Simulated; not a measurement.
# BAs: the cost of one run

Program: an electronic-structure code. Level of theory: DFT LDA, scalar-relativistic, plane waves, PAW. These are calculated values, not measurements.

3 further runs of the same task are left out: 3 set aside as unsound or not needed.

### Step 1. The structure to begin with

The structure is hexagonal, space group P6_3mc (No. 186). Conventional cell: a = 3.329 Å, b = 3.329 Å, c = 5.514 Å, α = 90.00°, β = 90.00°, γ = 120.00°. B (site symmetry 3m) is surrounded by 4 As at 2.04 to 2.06 Å. As (site symmetry 3m) is surrounded by 4 B at 2.04 to 2.06 Å.

As a file:

```cif
data_structure
_symmetry_space_group_name_H-M 'P 1'
_symmetry_Int_Tables_number 1
_cell_length_a 3.3289
_cell_length_b 3.3289
_cell_length_c 5.5138
_cell_angle_alpha 90.000
_cell_angle_beta 90.000
_cell_angle_gamma 120.000
_cell_volume 52.91
loop_
_atom_site_label
_atom_site_type_symbol
_atom_site_fract_x
_atom_site_fract_y
_atom_site_fract_z
_atom_site_occupancy
B1 B 0.33333 0.66667 0.37453 1
B2 B 0.66667 0.33333 0.87453 1
As1 As 0.33333 0.66667 0.00047 1
As2 As 0.66667 0.33333 0.50047 1
```

It goes back to an entry of the Materials Project, which need not be the stable form.

This cell was relaxed beforehand with the same method: volume 13.23 Å³/atom, gap on the mesh 1.05 eV.

### Step 2. The cell under 5 GPa

At a set pressure the run lowers the enthalpy E + PV, so the energy alone may rise along the way.

The input, input.yaml:

```yaml
crystal:
  lattice:
    - [3.3288507895, 0.0, 0.0]
    - [-1.6644253947, 2.8828693491, 0.0]
    - [0.0, 0.0, 5.5137983032]
  atoms:
    - { symbol: B, position: [0.3333333333, 0.6666666667, 0.3745295077] }
    - { symbol: B, position: [0.6666666667, 0.3333333333, 0.8745295077] }
    - { symbol: As, position: [0.3333333333, 0.6666666667, 0.0004694923] }
    - { symbol: As, position: [0.6666666667, 0.3333333333, 0.5004694923] }
basis:
  ecutwfc: 420
kpoints:
  mp_grid: { grid: [12, 12, 6] }
hamiltonian:
  xc: lda
scf:
  occupations: { method: fixed }
output:
  forces: true
  stress: true
  eigenvalues: true
relax:
  adjacent_minimum: "off"
  f_tol: 0.001
  max_steps: 60
  cell: { stress_tol: 0.02, p_target: 5.0 }
```

Command:

```
> dft run input.yaml --threads 1 --pin off --max-ram 3072MiB --backend cpu --events-out ev --progress --plain --runs-dir out
```

What time and memory should one allow on 1 thread of AMD EPYC 7R43 (Zen 3), shared host?

About 59 s, with a peak of 0.44 GiB.
